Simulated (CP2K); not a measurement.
# Cr3As under changes of volume

One of the cells (12.035 Å³/atom); the others are scaled copies at fixed shape and fractional positions:

```xyz
4
Lattice="4.0832 0.0000 0.0000 2.0416 3.5362 0.0000 2.0416 1.1787 3.3339" Properties=species:S:1:pos:R:3 pbc="T T T"
As    0.0000    0.0000    0.0000
Cr    4.0832    2.3575    1.6670
Cr    6.1248    3.5362    2.5005
Cr    2.0416    1.1787    0.8335
```

The cell comes from a database or a generator and needn't be the stable form of this composition.

| Item | Value |
| --- | --- |
| Program | CP2K 2026.2 |
| Functional | PBEsol |
| Potentials or basis | POTENTIAL_UZH As GTH-PBE-q5; GTH_POTENTIALS Cr GTH-PBE-q14; TZVP-MOLOPT-PBE-GTH, TZVP-MOLOPT-SR-GTH basis |
| Density cutoff | 6803 eV |
| k mesh | 8 × 8 × 8 |
| Occupations | fermi-dirac, width 0.05 eV |
| Spin | collinear spin, ferromagnetic start |
| Starting moments | [0.0, 3.0, 3.0, 3.0] μB |

```csv
volume (Å³/atom),energy over the lowest point (meV/atom),pressure (GPa),moment (μB per cell)
11.313,?,?,?
11.553,1.02,3.3,0.79
11.794,0.00,-1.7,0.87
12.035,6.18,-6.2,0.98
12.275,18.63,-10.1,1.13
12.516,36.61,-13.6,1.27
```

Q: What does the run at 11.313 Å³/atom give?

A: Energy over the lowest point 10.38 meV/atom; pressure 9.1 GPa; moment 0.73 μB per cell.

Worked out: A Birch-Murnaghan fit of order 3 (a polynomial in V^(-2/3)) to the other rows has its minimum at 11.70 Å³/atom with B0 = V·E''(V) = 245 GPa and B' = 5.5. It gives 10.25 meV/atom at 11.313 Å³/atom, against the run's 10.38, and -dE/dV = 9.1 GPa, against 9.1. A parabola through the other rows of the moment, of slope 0.222 μB per Å³/atom there, extrapolates to 0.72 μB, against the run's 0.73.

Energies are extrapolated to zero smearing.

Caveats: the potentials were made for another functional, which shifts forces and pressure; the basis of atomic orbitals isn't converged, which shifts pressures, moduli and gaps; only a ferromagnetic start was run, and an antiferromagnetic order may lie lower in energy (some runs).

Run times: 6 timed runs behind this (PBEsol single point; inputs of 4 atoms) took 5 to 8.4 min of wall time each (median 6.4 min), on 3 MPI ranks of Arm Neoverse V1. Launch command: `OMP_NUM_THREADS=1 mpirun -n 3 cp2k.psmp -i cr3as_eos.inp -o cr3as_eos.out`. The hosts were shared with other jobs, which can slow a run.
